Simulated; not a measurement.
**BCl₃H₂S: reading failed and doubtful runs**

3 inputs were typed for BCl₃H₂S. Each is run as it stands; the log then has to tell whether the result can be used.

Method: the settings change from run to run; program: unnamed code, Gaussian basis.

## 1. The molecule

The geometry comes from an earlier relaxation with PBE0-D4 in a triple-zeta def2 set; it is a stationary point, not always the lowest conformer.

SMILES `[SH2+][B-](Cl)(Cl)Cl`, 7 atoms, charge 0, spin multiplicity 1.

Atoms are counted from 1 here; the program's logs count them from 0.

Bond lengths: S1–B2 2.105 Å, S1–H6 1.346 Å, S1–H7 1.346 Å, B2–Cl3 1.805 Å, B2–Cl4 1.804 Å, B2–Cl5 1.805 Å. Angles: B2–S1–H6 98.2°, B2–S1–H7 98.2°, H6–S1–H7 93.1°, S1–B2–Cl3 101.5°, S1–B2–Cl4 106.0°, S1–B2–Cl5 101.5°, Cl3–B2–Cl4 114.9°, Cl3–B2–Cl5 115.5°, Cl4–B2–Cl5 114.9°.

## 2. Try 1

in.yaml reads:

```yaml
crystal:
  periodic: [false, false, false]
  atoms:
    - {symbol: S, position_ang: [-0.251120, 1.212509, 0.493074]}
    - {symbol: B, position_ang: [1.165126, -1.044333, 1.436388]}
    - {symbol: Cl, position_ang: [1.115126, -1.344333, 1.386388]}
    - {symbol: Cl, position_ang: [-0.857302, -1.509344, -0.923918]}
    - {symbol: Cl, position_ang: [1.807810, -0.094224, -1.310995]}
    - {symbol: H, position_ang: [-1.360005, 0.749686, 1.099648]}
    - {symbol: H, position_ang: [-0.916655, 1.549666, -0.627259]}
basis:
  gaussian: {orbitals: def2-mTZVPP}
hamiltonian: {xc: {name: wB97M-V}}
scf: {lower_state_search: off}
output: {forces: true}
```

The run is started by

```
> dft run in.yaml --threads 4 --pin off --events-out ev --progress --plain --max-ram 10444MiB
```

Output:

```text
Functional definition: wB97M-V
  name "wB97M-V"
  cite "Mardirossian & Head-Gordon, J. Chem. Phys. 144, 214110 (2016) doi:10.1063/1.4952647"
  cite "Becke, J. Chem. Phys. 107, 8554 (1997) doi:10.1063/1.475007"
  cite "Vydrov & Van Voorhis, J. Chem. Phys. 133, 244103 (2010) doi:10.1063/1.3521275"
  # Of w^i u^j: cxij and so on, Table III.
  parameter omega = 0.3/bohr
  parameter cx = 0.15
  parameter cx01 = 1.007
  parameter cx10 = 0.259
  parameter css00 = 0.443
  parameter css04 = -1.437
  parameter css10 = -4.535
  parameter css20 = -3.390
  parameter css43 = 4.278
  parameter cos00 = 1.000
  parameter cos10 = 1.358
  parameter cos20 = 2.924
  parameter cos21 = -8.812
  parameter cos60 = -1.390
  parameter cos61 = 9.142
  parameter b = 6.0
  parameter c = 0.01
  gx(w, u) = 1 - cx + cx01*u + cx10*w
  gss(w, u) = css00 + css04*u^4 + css10*w + css20*w^2 + css43*w^4*u^3
  gos(w, u) = cos00 + cos10*w + (cos20 + cos21*u)*w^2 + (cos60 + cos61*u)*w^6
  exchange = spin_sum(e_x_unif_sr(omega)*gx(b97_w, b97_u_x)) + cx*exact_x_sr(omega) + exact_x_lr(omega)
  correlation = spin_sum(e_c_pw_mod_same_spin*gss(b97_w, b97_u_same))
      + integral(e_c_pw_mod_opposite_spin*gos(b97_w_opposite, b97_u_opposite)) + vv10(b, c)
these checks for a lower state are left out or cut short: stability, starts, cluster_reference, orbital_swaps, neighbouring_geometries, increment
1242 factors; integrals over basis functions are off by at most 7.3e-4 eV
304 factors; integrals over basis functions are off by at most 9.0e-6 eV
mean field evaluation 1: about -48091.5942 eV, gradient 2.1e2 eV
mean field evaluation 2: about -47562.0290 eV, gradient 3.2e2 eV
mean field evaluation 4: about -48181.7275 eV, gradient 6.6e1 eV
mean field evaluation 8: about -48194.7672 eV, gradient 1.4e0 eV
mean field evaluation 16: about -48195.1554 eV, gradient 1.9e-1 eV
mean field evaluation 32: about -48195.1575 eV, gradient 1.1e-3 eV
mean field -48195.15746961 eV, -1771.1393691570 hartree, gradient 9.3e-6 eV, S^2 0.000000; 0 other end points of the search recorded, 0 dependent functions left out
the calculation of the forces begins
reference -48195.15751608 eV, -1771.1393708647 hartree; 37, 37 occupied and 100, 100 virtual orbitals, 1242 factors
Total energy: -48195.15751608 eV, -1771.1393708647 hartree
Atom 0 at    -0.251120     1.212509     0.493074 Å, force    -0.230210     0.761744     1.177263 eV/Å
Atom 1 at     1.165126    -1.044333     1.436388 Å, force  1084.681079  6512.818180  1086.190614 eV/Å
Atom 2 at     1.115126    -1.344333     1.386388 Å, force -1086.016141 -6511.879582 -1090.052670 eV/Å
Atom 3 at    -0.857302    -1.509344    -0.923918 Å, force     0.251167    -1.048324     1.800364 eV/Å
Atom 4 at     1.807810    -0.094224    -1.310995 Å, force     1.237735    -0.394634     0.936379 eV/Å
Atom 5 at    -1.360005     0.749686     1.099648 Å, force    -0.275999     0.347656     0.031128 eV/Å
Atom 6 at    -0.916655     1.549666    -0.627259 Å, force     0.352369    -0.605041    -0.083078 eV/Å
Dipole moment:     0.161556    -0.385623     2.558156 e Å
Checks for a lower state left out: stability, starts, cluster_reference, orbital_swaps, neighbouring_geometries, increment
```

It took 11 s on 4 threads of Arm Neoverse V1, shared host; peak memory 0.43 GiB.

**Diagnosis.** The run converged, but a converged run isn't a right one. One atom was put on top of another. The shortest distance is 0.31 Å (B2–Cl3), against 1.35 Å in the relaxed molecule. Its energy is no property of the relaxed molecule. Cure: restore the atom's position.

## 3. Try 2

in.yaml reads:

```yaml
crystal:
  periodic: [false, false, false]
  atoms:
    - {symbol: S, position_ang: [-0.185526, 1.121614, 0.610408]}
    - {symbol: B, position_ang: [0.519702, -0.732036, 0.018487]}
    - {symbol: Cl, position_ang: [1.255722, -1.539402, 1.427339]}
    - {symbol: Cl, position_ang: [-0.908887, -1.478320, -0.844001]}
    - {symbol: Cl, position_ang: [1.712795, -0.061724, -1.106241]}
    - {symbol: H, position_ang: [-1.596493, 0.653565, 1.000255]}
    - {symbol: H, position_ang: [-0.928218, 1.484580, -0.670150]}
basis:
  gaussian: {orbitals: 6-31G}
hamiltonian: {xc: {name: rPW86-PBE}}
relax: {f_tol: 0.001, max_steps: 3}
```

Launched as before.

Output:

```text
Functional definition: rPW86-PBE
  name "rPW86-PBE"
  cite "Murray, Lee & Langreth, J. Chem. Theory Comput. 5, 2754 (2009) doi:10.1021/ct900365q"
  cite "Perdew, Burke & Ernzerhof, Phys. Rev. Lett. 77, 3865 (1996) doi:10.1103/PhysRevLett.77.3865"
  parent pbe
  exchange = rpw86_x
  correlation = pbe_c
796 factors; integrals over basis functions are off by at most 1.1e-4 eV
mean field evaluation 1: about -49150.8842 eV, gradient 1.7e1 eV
mean field evaluation 2: about -49150.0931 eV, gradient 2.4e1 eV
mean field evaluation 4: about -49151.9853 eV, gradient 1.0e0 eV
mean field evaluation 8: about -49151.9815 eV, gradient 2.0e-2 eV
mean field -49151.98154313 eV, -1806.3020053003 hartree, gradient 4.4e-5 eV, S^2 0.000000; 0 other end points of the search recorded, 0 dependent functions left out
the calculation of the forces begins
reference -49151.98163453 eV, -1806.3020086591 hartree; 37, 37 occupied and 28, 28 virtual orbitals, 796 factors
relax step   1: F+E_penalty+E_count = -49151.98154313 eV  Δ(F+E_penalty+E_count) = +0.000e0 eV  max|allowed force component| = 4.271e0 eV/Å  Δτ_max = 0.0000 Å  (23 SCF iters, accepted)
these checks for a lower state are left out or cut short: starts, cluster_reference, orbital_swaps, neighbouring_geometries, increment
796 factors; integrals over basis functions are off by at most 1.1e-4 eV
mean field evaluation 16: about -49152.7744 eV, gradient 4.3e-1 eV
mean field -49152.76879536 eV, -1806.3309362863 hartree, gradient 4.1e-6 eV, S^2 0.000000; 0 other end points of the search recorded, 0 dependent functions left out
the calculation of the forces begins
reference -49152.76888812 eV, -1806.3309396949 hartree; 37, 37 occupied and 28, 28 virtual orbitals, 796 factors
relax step   2: F+E_penalty+E_count = -49152.76879536 eV  Δ(F+E_penalty+E_count) = -7.873e-1 eV  max|allowed force component| = 1.317e0 eV/Å  Δτ_max = 0.1947 Å  (29 SCF iters, accepted)
these checks for a lower state are left out or cut short: starts, cluster_reference, orbital_swaps, neighbouring_geometries, increment
796 factors; integrals over basis functions are off by at most 1.2e-4 eV
mean field -49152.90408608 eV, -1806.3359081284 hartree, gradient 2.6e-5 eV, S^2 0.000000; 0 other end points of the search recorded, 0 dependent functions left out
the calculation of the forces begins
reference -49152.90417994 eV, -1806.3359115778 hartree; 37, 37 occupied and 28, 28 virtual orbitals, 796 factors
relax step   3: F+E_penalty+E_count = -49152.90408608 eV  Δ(F+E_penalty+E_count) = -1.353e-1 eV  max|allowed force component| = 4.230e-1 eV/Å  Δτ_max = 0.1689 Å  (30 SCF iters, accepted)
Error: geometry relaxation did not converge after 3 steps: max|allowed force component| = 4.23e-1 eV/Å (threshold 1.0e-3). Raise `relax.max_steps` over both its present limit and 3, loosen `relax.f_tol`, or start from a geometry closer to equilibrium. Where this run's directory can be resumed (`checkpoint.write`), a resume goes on for up to `relax.max_steps` more
```

Wall time 6.5 s (4 threads of Arm Neoverse V1, shared host); peak memory 0.43 GiB.

What is wrong: It stopped unconverged. The relaxation is allowed too few steps for its threshold. The start was also shaken off the relaxed geometry, so there is far to go. To mend it, raise relax.max_steps.

## 4. Try 3

in.yaml reads:

```yaml
crystal:
  periodic: [false, false, false]
  atoms:
    - {symbol: S, position_ang: [-0.393045, 2.259279, 0.863589]}
    - {symbol: B, position_ang: [1.029617, -1.206948, -0.321562]}
    - {symbol: Cl, position_ang: [2.094764, -2.484032, 2.630051]}
    - {symbol: Cl, position_ang: [-1.671806, -2.879534, -1.713837]}
    - {symbol: Cl, position_ang: [3.360925, -0.262045, -2.428653]}
    - {symbol: H, position_ang: [-2.574363, 1.358452, 2.040832]}
    - {symbol: H, position_ang: [-1.729210, 2.940265, -1.149315]}
basis:
  gaussian: {orbitals: def2-mTZVP, final_grid: {core_spheres: 5, valence_spheres: 4, degree: 11}}
hamiltonian: {xc: {name: revPBE}, dispersion: d4}
output: {forces: true}
```

Same command.

Output:

```text
Functional definition: revPBE
  name "revPBE"
  cite "Zhang & Yang, Phys. Rev. Lett. 80, 890 (1998) doi:10.1103/PhysRevLett.80.890"
  cite "Perdew, Burke & Ernzerhof, Phys. Rev. Lett. 77, 3865 (1996) doi:10.1103/PhysRevLett.77.3865"
  parameter kappa = 1.245
  parameter beta = 0.06672455060314922
  exchange = pbe_x(kappa = kappa, mu = beta*pi^2/3)
  correlation = pbe_c(beta = beta)
1175 factors; their error is unknown
mean field evaluation 1: about -49064.8287 eV, gradient 5.3e1 eV
mean field evaluation 2: about -48243.2448 eV, gradient 2.8e2 eV
mean field evaluation 4: about -48878.0980 eV, gradient 1.1e2 eV
mean field evaluation 8: about -49088.3056 eV, gradient 6.9e0 eV
mean field evaluation 16: about -49088.6797 eV, gradient 2.9e0 eV
mean field evaluation 32: about -49088.7193 eV, gradient 4.5e-2 eV
mean field evaluation 64: about -49053.5374 eV, gradient 5.6e1 eV
mean field evaluation 96: about -49088.0103 eV, gradient 1.2e1 eV
mean field evaluation 128: about -49088.7164 eV, gradient 1.4e-1 eV
mean field evaluation 160: about -49088.5486 eV, gradient 1.3e0 eV
mean field evaluation 192: about -49088.7191 eV, gradient 1.3e-1 eV
mean field evaluation 224: about -49088.7141 eV, gradient 5.4e-1 eV
mean field evaluation 256: about -49088.6977 eV, gradient 4.7e-2 eV
mean field evaluation 288: about -49088.7187 eV, gradient 3.8e-2 eV
mean field -49088.71984128 eV, -1803.9771806378 hartree, gradient 2.2e-6 eV, S^2 0.000000; 10 other end points of the search recorded, 0 dependent functions left out
the calculation of the forces begins
reference -49088.71990282 eV, -1803.9771828993 hartree; 37, 37 occupied and 76, 76 virtual orbitals, 1175 factors
Total energy: -49088.96085111 eV, -1803.9860375855 hartree
Atom 0 at    -0.393045     2.259279     0.863589 Å, force    -2.926732    -0.193811    -1.022120 eV/Å
Atom 1 at     1.029617    -1.206948    -0.321562 Å, force     0.247844    -0.169578    -0.120936 eV/Å
Atom 2 at     2.094764    -2.484032     2.630051 Å, force    -0.205422     0.253817    -0.552687 eV/Å
Atom 3 at    -1.671806    -2.879534    -1.713837 Å, force     0.428757     0.280623     0.225358 eV/Å
Atom 4 at     3.360925    -0.262045    -2.428653 Å, force    -0.551315    -0.207701     0.497741 eV/Å
Atom 5 at    -2.574363     1.358452     2.040832 Å, force     1.734213     0.705440    -0.946040 eV/Å
Atom 6 at    -1.729210     2.940265    -1.149315 Å, force     1.272653    -0.668790     1.918684 eV/Å
Dipole moment:    -0.785805     1.104325     0.276386 e Å
```

It took 15 s on 4 threads of Arm Neoverse V1, shared host; peak memory 0.43 GiB.

What is wrong: The run converged, but a converged run isn't a right one. The coordinates are in bohr but typed as ångström. The shortest distance is 2.51 Å (S1–H7), against 1.35 Å in the relaxed molecule. Its energy is no property of the relaxed molecule. To mend it, take the coordinates from the file in ångström.

## 5. How the tries ended

| try | level | ended | cause | time |
| --- | --- | --- | --- | --- |
| 1 | wB97M-V/def2-mTZVPP | converged | one atom was put on top of another | 11 s |
| 2 | rPW86-PBE/6-31G | not converged | the relaxation is allowed too few steps for its threshold | 6.5 s |
| 3 | revPBE/def2-mTZVP | converged | the coordinates are in bohr but typed as ångström | 15 s |

**Reading.** 2 converged, 1 not converged. The dangerous case is the input that converges on a wrong geometry, charge, spin, basis or grid: often only a look at the input shows it.
